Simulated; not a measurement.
# Cl: one candidate structure, part 3 of 4

Where does Cl go from the start given, omega type (P6/mmm, No. 191)?

DFT PBEsol, scalar-relativistic, plane waves, PAW. Earlier steps stand in the parts before.

### 4 Relaxing cell and atoms (candidate A)

input.yaml reads:

```yaml
crystal:
  lattice:
    - [4.7924503888, 0.0, 0.0]
    - [-2.3962251944, 4.1503837831, 0.0]
    - [0.0, 0.0, 2.9338589007]
  atoms:
    - { symbol: Cl, position: [0.0, 0.0, 0.0] }
    - { symbol: Cl, position: [0.3333333333, 0.6666666667, 0.5] }
    - { symbol: Cl, position: [0.6666666667, 0.3333333333, 0.5] }
basis:
  ecutwfc: 420
kpoints:
  mp_grid: { grid: [12, 12, 16] }
hamiltonian:
  xc: pbesol
scf:
  occupations: { method: gaussian, width: 0.1 }
output:
  forces: true
  stress: true
  eigenvalues: true
relax:
  adjacent_minimum: "off"
  f_tol: 0.01
  max_steps: 80
  cell: { stress_tol: 0.05 }
```

The program printed:

```text
Warning: RAYON_NUM_THREADS=1 ignored (pool sized by the plan → 1); use --threads N
Engine: dft, x86_64-unknown-linux-gnu
Pseudopotentials: kind: paw
Pseudopotential: Cl, paw, valence charge 7, recommended cutoff 420 eV (normal), Cl.paw
Functional definition: PBEsol
  exchange = pbesol_x
  correlation = pbesol_c
Crystal: 3 atoms, lattice volume = 58.356 Å³
Basis set: ecut = 420 eV, 1137 PW (Γ), exchange–correlation on 72×72×40 points (8 copies of the dense FFT grid, shifted against one another)
Bands: 15, of which v1, the nominal top of the filled ones, is band 11 counted from 1 (10 counted from 0)
Symmetry: 24 space group operations
Space group: P6/mmm (ITA 191), of the structure as read, at distance tolerance 3.9e-5 Å
k-points: 171 of 2304
Non-local potential: Cl, projectors of the file, l = 0: 2, l = 1: 2, l = 2: 2
PAW form: soft (Blöchl's): semilocal exchange-correlation on the pseudo side does not see the compensation charge
PAW frozen core: Cl, regenerated for the run's functional, and the local potential with it (the file was generated under x = pbe(κ = 0.804, μ = 0.2195149727645171), c = pbe(β = 0.06672455060314922))
PAW one-centre angular grid: Cl, 110 points (default); XC on 64 Gauss nodes
Initial density: superposition of atomic densities (neutral atoms: chi_scale 0, normalization atom), corrected by the library's trained network
Initial wavefunctions: pseudopotential atomic-orbital guess
Functional: x = pbesol(κ = 0.804, μ = 0.12345679012345678), c = pbesol(β = 0.046)
SCF iter   1: F=—  HF=-3180.123758 eV  |F-HF|=—  |Δ(HF+E_count)|=         —  Δρ=4.61e-3  dr2=1.49e-2  ethr=1.77e-3  ⟨swp⟩=6.4  Hψ=13826  notcnv=0
preconditioner: auto → none  [metal: Δε(μ)=0.003 eV  Ē_g=12.342 eV  σ=0.100 eV  W_gap=0.02  n_scr=8 (ndim 8)  ℏωp=22.3 eV  f_vac=0.000  D(μ)=5.09/eV (n_scr^D=56)  sad-step TF]
SCF iter   2: F=—  HF=-3180.121464 eV  |F-HF|=—  |Δ(HF+E_count)|=   2.29e-3  Δρ=2.80e-3  dr2=6.56e-3  ethr=7.12e-5  ⟨swp⟩=1.0  Hψ=3953  notcnv=0
SCF iter   3: F=—  HF=-3180.120763 eV  |F-HF|=—  |Δ(HF+E_count)|=   7.01e-4  Δρ=3.17e-4  dr2=5.30e-5  ethr=3.12e-5  ⟨swp⟩=2.8  Hψ=4573  notcnv=0
SCF iter   4: F=—  HF=-3180.120777 eV  |F-HF|=—  |Δ(HF+E_count)|=   1.32e-5  Δρ=8.44e-5  dr2=3.17e-6  ethr=2.53e-7  ⟨swp⟩=2.9  Hψ=4247  notcnv=0
SCF iter   5: F=—  HF=-3180.120776 eV  |F-HF|=—  |Δ(HF+E_count)|=   3.08e-7  Δρ=1.95e-5  dr2=3.53e-7  ethr=1.51e-8  ⟨swp⟩=2.3  Hψ=4059  notcnv=0
SCF iter   6: F=-3180.120776 eV  HF=-3180.120776 eV  |F-HF|=2.36e-10  |Δ(HF+E_count)|=  5.15e-10  Δρ=4.21e-6  dr2=7.34e-9  ethr=4.76e-10  ⟨swp⟩=4.9  Hψ=9562  notcnv=0
SCF 1 converged in 6 iterations: F = -3180.120776 eV  dr2 = 7.34e-9
relax step   1: F+E_penalty+E_count = -3180.12077625 eV  Δ(F+E_penalty+E_count) = +0.000e0 eV  max|allowed force component| = 3.701e-17 eV/Å  Δτ_max = 0.0000 Å  P = +0.148 GPa  Ω = 58.356 Å³  (6 SCF iters, dr2 threshold 1.00e-7 eV, accepted)
Crystal: 3 atoms, lattice volume = 58.412 Å³
Basis set: ecut = 420 eV, 1125 PW (Γ), exchange–correlation on 72×72×40 points (8 copies of the dense FFT grid, shifted against one another)
Initial density: handed on by an earlier stage of this run
Initial wavefunctions: those handed on with the density
iter 1 solved again at ethr=4.35e-5 eV; its pass at ethr=3.10e-3 eV (dr2=9.13e-3 eV) is discarded
SCF iter   1: F=—  HF=-3180.137190 eV  |F-HF|=—  |Δ(HF+E_count)|=         —  Δρ=5.10e-3  dr2=9.34e-3  ethr=4.35e-5  ⟨swp⟩=1.4  Hψ=16012  notcnv=0
preconditioner: auto → none  [metal: Δε(μ)=0.003 eV  Ē_g=12.363 eV  σ=0.100 eV  W_gap=0.02  n_scr=8 (ndim 8)  ℏωp=22.3 eV  f_vac=0.000  D(μ)=4.78/eV (n_scr^D=56)]
SCF iter   2: F=—  HF=-3180.134730 eV  |F-HF|=—  |Δ(HF+E_count)|=   2.46e-3  Δρ=8.74e-4  dr2=4.37e-4  ethr=4.35e-5  ⟨swp⟩=1.4  Hψ=3138  notcnv=0
SCF iter   3: F=—  HF=-3180.134663 eV  |F-HF|=—  |Δ(HF+E_count)|=   6.75e-5  Δρ=1.85e-4  dr2=2.58e-5  ethr=2.08e-6  ⟨swp⟩=1.0  Hψ=2565  notcnv=0
SCF iter   4: F=—  HF=-3180.134653 eV  |F-HF|=—  |Δ(HF+E_count)|=   9.62e-6  Δρ=4.02e-5  dr2=1.85e-6  ethr=1.23e-7  ⟨swp⟩=1.6  Hψ=2936  notcnv=0
iter 5 did not close the SCF: its close was put off for the readings that it lacked (scf_convergence_deferred on its scf_iter line)
SCF iter   5: F=-3180.134653 eV  HF=-3180.134653 eV  |F-HF|=4.34e-9  |Δ(HF+E_count)|=   7.66e-8  Δρ=5.47e-6  dr2=1.09e-8  ethr=8.82e-9  ⟨swp⟩=1.4  Hψ=2896  notcnv=0
SCF iter   6: F=-3180.134653 eV  HF=-3180.134653 eV  |F-HF|=1.10e-9  |Δ(HF+E_count)|=   5.80e-9  Δρ=1.98e-6  dr2=1.09e-9  ethr=5.21e-11  ⟨swp⟩=1.6  Hψ=7999  notcnv=0
SCF 2 converged in 6 iterations: F = -3180.134653 eV  dr2 = 1.09e-9
relax step   2: F+E_penalty+E_count = -3180.13465303 eV  Δ(F+E_penalty+E_count) = -1.388e-2 eV  max|allowed force component| = 9.252e-18 eV/Å  Δτ_max = 0.0000 Å  P = +0.007 GPa  Ω = 58.412 Å³  energy of the carried Pulay correction = -2.998e-7 eV  (6 SCF iters, dr2 threshold 3.00e-7 eV, accepted)
Crystal: 3 atoms, lattice volume = 58.274 Å³
Basis set: ecut = 420 eV, 1143 PW (Γ), exchange–correlation on 72×72×40 points (8 copies of the dense FFT grid, shifted against one another)
iter 1 solved again at ethr=1.86e-4 eV; its pass at ethr=3.10e-3 eV (dr2=3.90e-2 eV) is discarded
SCF iter   1: F=—  HF=-3180.210001 eV  |F-HF|=—  |Δ(HF+E_count)|=         —  Δρ=1.10e-2  dr2=3.90e-2  ethr=1.86e-4  ⟨swp⟩=1.0  Hψ=16537  notcnv=0
preconditioner: auto → none  [metal: Δε(μ)=0.004 eV  Ē_g=12.359 eV  σ=0.100 eV  W_gap=0.02  n_scr=8 (ndim 8)  ℏωp=22.3 eV  f_vac=0.000  D(μ)=4.74/eV (n_scr^D=56)]
SCF iter   2: F=—  HF=-3180.198546 eV  |F-HF|=—  |Δ(HF+E_count)|=   1.15e-2  Δρ=2.00e-3  dr2=1.93e-3  ethr=1.86e-4  ⟨swp⟩=2.0  Hψ=3788  notcnv=0
SCF iter   3: F=—  HF=-3180.198247 eV  |F-HF|=—  |Δ(HF+E_count)|=   2.99e-4  Δρ=3.47e-4  dr2=8.06e-5  ethr=9.19e-6  ⟨swp⟩=1.2  Hψ=2862  notcnv=0
SCF iter   4: F=—  HF=-3180.198233 eV  |F-HF|=—  |Δ(HF+E_count)|=   1.36e-5  Δρ=8.74e-5  dr2=5.32e-6  ethr=3.84e-7  ⟨swp⟩=1.2  Hψ=2715  notcnv=0
iter 5 did not close the SCF: its close was put off for the readings that it lacked (scf_convergence_deferred on its scf_iter line)
SCF iter   5: F=-3180.198233 eV  HF=-3180.198233 eV  |F-HF|=1.36e-8  |Δ(HF+E_count)|=   1.46e-7  Δρ=6.38e-6  dr2=9.84e-9  ethr=2.53e-8  ⟨swp⟩=1.0  Hψ=2600  notcnv=0
SCF iter   6: F=-3180.198233 eV  HF=-3180.198233 eV  |F-HF|=1.01e-10  |Δ(HF+E_count)|=   1.15e-8  Δρ=1.45e-6  dr2=1.06e-9  ethr=4.69e-11  ⟨swp⟩=2.0  Hψ=8816  notcnv=0
the search or the solves at the SCF's close seem to have found levels that the self-consistency loop had missed (the run counts 1). By its estimate they hold under 1e-12 electrons; where the run keeps them, the occupations were computed again with them
SCF 3 converged in 6 iterations: F = -3180.198233 eV  dr2 = 1.06e-9
relax step   3: F+E_penalty+E_count = -3180.19823322 eV  Δ(F+E_penalty+E_count) = -6.358e-2 eV  max|allowed force component| = 1.388e-17 eV/Å  Δτ_max = 0.0000 Å  P = -0.068 GPa  Ω = 58.274 Å³  energy of the carried Pulay correction = +2.229e-6 eV  (6 SCF iters, dr2 threshold 3.00e-7 eV, accepted)
[... from here on, the SCF cycles and remarks between the steps are left out ...]
relax step   4: F+E_penalty+E_count = -3180.50668783 eV  Δ(F+E_penalty+E_count) = -3.085e-1 eV  max|allowed force component| = 5.551e-17 eV/Å  Δτ_max = 0.0000 Å  P = -0.606 GPa  Ω = 58.414 Å³  energy of the carried Pulay correction = +2.054e-6 eV  (6 SCF iters, dr2 threshold 3.00e-7 eV, accepted)
relax step   5: F+E_penalty+E_count = -3180.96568802 eV  Δ(F+E_penalty+E_count) = -4.590e-1 eV  max|allowed force component| = 2.776e-17 eV/Å  Δτ_max = 0.0000 Å  P = -0.587 GPa  Ω = 58.889 Å³  energy of the carried Pulay correction = -2.203e-6 eV  (6 SCF iters, dr2 threshold 3.00e-7 eV, accepted)
relax step   6: F+E_penalty+E_count = -3181.36172142 eV  Δ(F+E_penalty+E_count) = -3.960e-1 eV  max|allowed force component| = 9.252e-18 eV/Å  Δτ_max = 0.0000 Å  P = +1.755 GPa  Ω = 57.703 Å³  energy of the carried Pulay correction = +1.402e-5 eV  (6 SCF iters, dr2 threshold 3.00e-7 eV, accepted)
relax step   7: F+E_penalty+E_count = -3181.66642496 eV  Δ(F+E_penalty+E_count) = -3.047e-1 eV  max|allowed force component| = 2.082e-17 eV/Å  Δτ_max = 0.0000 Å  P = +4.600 GPa  Ω = 58.930 Å³  energy of the carried Pulay correction = +5.341e-7 eV  (6 SCF iters, dr2 threshold 3.00e-7 eV, accepted)
relax step   8: F+E_penalty+E_count = -3181.78882665 eV  Δ(F+E_penalty+E_count) = -1.224e-1 eV  max|allowed force component| = 4.626e-18 eV/Å  Δτ_max = 0.0000 Å  P = +0.502 GPa  Ω = 64.945 Å³  energy of the carried Pulay correction = -6.939e-5 eV  (6 SCF iters, dr2 threshold 3.00e-7 eV, accepted)
relax step   9: F+E_penalty+E_count = -3181.85305017 eV  Δ(F+E_penalty+E_count) = -6.422e-2 eV  max|allowed force component| = 4.530e-18 eV/Å  Δτ_max = 0.0000 Å  P = +0.399 GPa  Ω = 69.460 Å³  energy of the carried Pulay correction = -1.168e-4 eV  (6 SCF iters, dr2 threshold 3.00e-7 eV, accepted)
relax step  10: F+E_penalty+E_count = -3181.85567877 eV  Δ(F+E_penalty+E_count) = -2.629e-3 eV  max|allowed force component| = 4.048e-18 eV/Å  Δτ_max = 0.0000 Å  P = +0.030 GPa  Ω = 71.144 Å³  energy of the carried Pulay correction = -1.338e-4 eV  (6 SCF iters, dr2 threshold 3.00e-7 eV, accepted)
relax step  11: F+E_penalty+E_count = -3181.85570071 eV  Δ(F+E_penalty+E_count) = -2.194e-5 eV  max|allowed force component| = 3.084e-18 eV/Å  Δτ_max = 0.0000 Å  P = -0.014 GPa  Ω = 71.100 Å³  energy of the carried Pulay correction = -1.333e-4 eV  (6 SCF iters, dr2 threshold 5.59e-8 eV, accepted)
relax step  12: F+E_penalty+E_count = -3181.90922153 eV  Δ(F+E_penalty+E_count) = -5.352e-2 eV  max|allowed force component| = 2.891e-18 eV/Å  Δτ_max = 0.0000 Å  P = +0.755 GPa  Ω = 71.100 Å³  stress off target by 1.17e0 GPa  SCF on the basis re-selected at this cell (its energy is not comparable with the rows above)  (7 SCF iters)
relax step  13: F+E_penalty+E_count = -3181.92797873 eV  Δ(F+E_penalty+E_count) = -1.876e-2 eV  max|allowed force component| = 1.301e-18 eV/Å  Δτ_max = 0.0000 Å  P = +0.308 GPa  Ω = 74.730 Å³  energy of the carried Pulay correction = -5.179e-5 eV  (6 SCF iters, dr2 threshold 3.00e-7 eV, accepted)
relax step  14: F+E_penalty+E_count = -3181.93603260 eV  Δ(F+E_penalty+E_count) = -8.054e-3 eV  max|allowed force component| = 5.060e-19 eV/Å  Δτ_max = 0.0000 Å  P = +0.112 GPa  Ω = 78.311 Å³  energy of the carried Pulay correction = -1.001e-4 eV  (6 SCF iters, dr2 threshold 3.00e-7 eV, accepted)
relax step  15: F+E_penalty+E_count = -3181.93732185 eV  Δ(F+E_penalty+E_count) = -1.289e-3 eV  max|allowed force component| = 1.265e-19 eV/Å  Δτ_max = 0.0000 Å  P = +0.002 GPa  Ω = 80.479 Å³  energy of the carried Pulay correction = -1.282e-4 eV  (5 SCF iters, dr2 threshold 8.15e-8 eV, accepted)
relax step  16: F+E_penalty+E_count = -3181.93734413 eV  Δ(F+E_penalty+E_count) = -2.228e-5 eV  max|allowed force component| = 7.228e-20 eV/Å  Δτ_max = 0.0000 Å  P = +0.002 GPa  Ω = 80.783 Å³  energy of the carried Pulay correction = -1.321e-4 eV  (5 SCF iters, accepted)
iter 1 solved again at ethr=1.50e-7 eV; its pass at ethr=3.10e-3 eV (dr2=3.14e-5 eV) is discarded
SCF iter   1: F=—  HF=-3181.938107 eV  |F-HF|=—  |Δ(HF+E_count)|=         —  Δρ=1.22e-4  dr2=1.16e-6  ethr=1.50e-7  ⟨swp⟩=3.2  Hψ=22425  notcnv=0
preconditioner: auto → LDOS  [metal: Δε(μ)=0.001 eV  Ē_g=12.709 eV  σ=0.100 eV  W_gap=0.01  n_scr=12 (ndim 8)  ℏωp=18.9 eV  f_vac=0.013  D(μ)=3.83/eV (n_scr^D=20)  β→1.0]
SCF iter   2: F=—  HF=-3181.938160 eV  |F-HF|=—  |Δ(HF+E_count)|=   5.33e-5  Δρ=6.06e-6  dr2=1.72e-8  ethr=5.51e-9  ⟨swp⟩=2.0  Hψ=4348  notcnv=0
SCF iter   3: F=—  HF=-3181.938160 eV  |F-HF|=—  |Δ(HF+E_count)|=   5.30e-9  Δρ=1.22e-6  dr2=7.76e-10  ethr=8.21e-11  ⟨swp⟩=2.0  Hψ=4331  notcnv=0
SCF iter   4: F=-3181.938160 eV  HF=-3181.938160 eV  |F-HF|=1.68e-11  |Δ(HF+E_count)|=  3.92e-10  Δρ=1.56e-7  dr2=1.22e-11  ethr=1.00e-12  ⟨swp⟩=4.5  Hψ=13931  notcnv=0
SCF 17 converged in 4 iterations: F = -3181.938160 eV  dr2 = 1.22e-11
relax step  17: F+E_penalty+E_count = -3181.93816014 eV  Δ(F+E_penalty+E_count) = -8.160e-4 eV  max|allowed force component| = 1.446e-19 eV/Å  Δτ_max = 0.0000 Å  P = +0.024 GPa  Ω = 80.783 Å³  stress off target by 3.47e-2 GPa  SCF on the basis re-selected at this cell (its energy is not comparable with the rows above)  (4 SCF iters)
basis re-selected at this cell: Δ(F+E_penalty+E_count) = -8.160e-4 eV, ΔP = +0.022 GPa vs the last step (what re-selecting the basis moved, of the pressure what is left beyond the Pulay correction that the steps carried, after the strain that the cell walked since its last selection, with what the two solves' SCF thresholds leave and, on support functions, any second-order correction that the steps lacked; it is no measure of the basis error at this ecutwfc). This SCF's stress stands 3.47e-2 GPa from its target on what of the cell is left free (relax.cell.stress_tol is 5.00e-2 GPa) and its largest allowed force component is 1.45e-19 eV/Å (relax.f_tol is 1.00e-2 eV/Å): within both
SCF converged after 4 iterations
Free energy (F): -3181.938160 eV
Harris-Foulkes:  -3181.938160 eV  (|F-HF|=1.68e-11)
Internal energy: -3181.919006 eV  (E = F + TS)
E sigma→0 (E₀):  -3181.928583 eV
Entropy (-TS):   -0.019154 eV (-6.385 meV/atom)
Fermi energy:    1.148943 eV
--- Per-component energies (eV) ---
  E_band       = -101.071486
  E_kinetic    = 477.319086
  E_local      = -805.978381  (includes V_loc(G=0)·N_el)
  E_nonlocal   = 87.424813
  E_hartree    = 245.166858
  E_xc         = -314.768905
  E_vxc        = -359.839343  (∫ρ·V_xc dr)
  E_paw        = -1923.889903  (= ΣΔE_a)
  E_vpaw       = 9.668349  (= ΣTr[D̂ρ^β])
  E_aug_tail   = 0.000289  (compensation charges beyond the density's cutoff)
  E_ewald      = -947.428158
  E_core_change = 0.235296  (= ΣΔE_core)
  E_smearing   = -0.019154  (= −TS)
  E_closure    = 0.000000  (closes the sum)
  Σ components = -3181.938160   (vs F -3181.938160, Δ=0.00e0)
--- Forces (eV/Å), atoms counted from 1 ---
  atom   1  Cl    -0.00000000    -0.00000000     0.00000000
  atom   2  Cl    -0.00000000     0.00000000     0.00000000
  atom   3  Cl     0.00000000    -0.00000000     0.00000000
  max |Σ_I F_I| component: 1.58e-30 eV/Å
--- Stress (GPa, compression-positive) ---
        0.034716       0.000000       0.000000
        0.000000       0.034716       0.000000
        0.000000       0.000000       0.002771
  P = ⅓ Tr σ = 0.0241 GPa (0.241 kbar)
--- Band table (eV; the first three rows and the last of 171) ---
  k-point 0: bands = ["-15.4186", "-15.1800", "-15.0495", "-2.6054", "-2.6054", "-2.5082", "-2.5082", "-1.3095", "-1.3095", "6.1451", "6.1999", "6.3586", "6.6761", "10.9301", "10.9301"]
  k-point 1: bands = ["-15.3214", "-15.0836", "-14.9530", "-2.5194", "-2.5194", "-2.4214", "-2.4214", "-1.2322", "-1.2322", "5.3523", "5.4367", "5.5760", "6.8487", "11.0167", "11.0167"]
  k-point 2: bands = ["-15.0316", "-14.7958", "-14.6654", "-2.2649", "-2.2649", "-2.1642", "-2.1642", "-1.0046", "-1.0046", "3.6030", "3.7068", "3.8486", "7.2042", "11.2621", "11.2621"]
  k-point 170: bands = ["-10.8492", "-10.8492", "-10.6743", "-6.0863", "-6.0863", "-5.9223", "0.6423", "0.9525", "0.9525", "1.1140", "1.1140", "1.3083", "9.1759", "10.1765", "10.1765"]
--- Relaxed structure (15 steps of the walk, 15 accepted, 2 SCFs on fresh bases) ---
  F+E_penalty+E_count = -3181.93816014 eV   max|allowed force component| = 1.446e-19 eV/Å   (the final SCF, on the basis selected at the relaxed cell)
  cell:  # Å, volume = 80.7828 Å³
    - [6.437765011840149, 2.5382348313595592e-33, 0.0]
    - [-3.2188825059200745, 5.575268043848196, 0.0]
    - [0.0, 0.0, 2.250701893807128]
  atoms:
    - { symbol: Cl, position: [-1.3984728642587303e-35, -8.378438458795531e-35, 0.0] }
    - { symbol: Cl, position: [0.33333333333333337, 0.6666666666666667, 0.5] }
    - { symbol: Cl, position: [0.6666666666666667, 0.33333333333333337, 0.5] }
```

It took 1.8 min on 1 thread of an x86-64 CPU, shared host; peak memory 0.55 GiB.

Relaxation path:

| step | E - E(step 1) (eV/cell) | largest force component (eV/Å) | pressure (GPa) | volume (Å³) |
| --- | --- | --- | --- | --- |
| 1 | 0.0000 | 0.0000 | 0.15 | 58.36 |
| 2 | -0.0139 | 0.0000 | 0.01 | 58.41 |
| 3 | -0.0775 | 0.0000 | -0.07 | 58.27 |
| 4 | -0.3859 | 0.0000 | -0.61 | 58.41 |
| 5 | -0.8449 | 0.0000 | -0.59 | 58.89 |
| 6 | -1.2409 | 0.0000 | 1.76 | 57.70 |
| 7 | -1.5456 | 0.0000 | 4.60 | 58.93 |
| 8 | -1.6681 | 0.0000 | 0.50 | 64.95 |
| 9 | -1.7323 | 0.0000 | 0.40 | 69.46 |
| 10 | -1.7349 | 0.0000 | 0.03 | 71.14 |
| 11 | -1.7349 | 0.0000 | -0.01 | 71.10 |
| 12 | -1.7884 | 0.0000 | 0.76 | 71.10 |
| 13 | -1.8072 | 0.0000 | 0.31 | 74.73 |
| 14 | -1.8153 | 0.0000 | 0.11 | 78.31 |
| 15 | -1.8165 | 0.0000 | 0.00 | 80.48 |
| 16 | -1.8166 | 0.0000 | 0.00 | 80.78 |
| 17 | -1.8174 | 0.0000 | 0.02 | 80.78 |

Step 1 is the start. Steps 12, 17 each repeat the geometry before them on a plane-wave basis chosen anew, so the energy can jump there without any move.

|  | before | after | change |
| --- | --- | --- | --- |
| a (Å) | 4.792 | 6.438 | +34.3 % |
| b (Å) | 4.792 | 6.438 | +34.3 % |
| c (Å) | 2.934 | 2.251 | -23.3 % |
| volume (Å³/atom) | 19.45 | 26.93 | +38.4 % |
| shortest distance (Å) | 2.767 | 2.251 | -18.7 % |
| space group (0.01 Å) | P6/mmm | P6/mmm | same |

Forces and stress were held to the start's 24 operations: a distortion of lower symmetry was not tested.

[end of part 3 of 4]
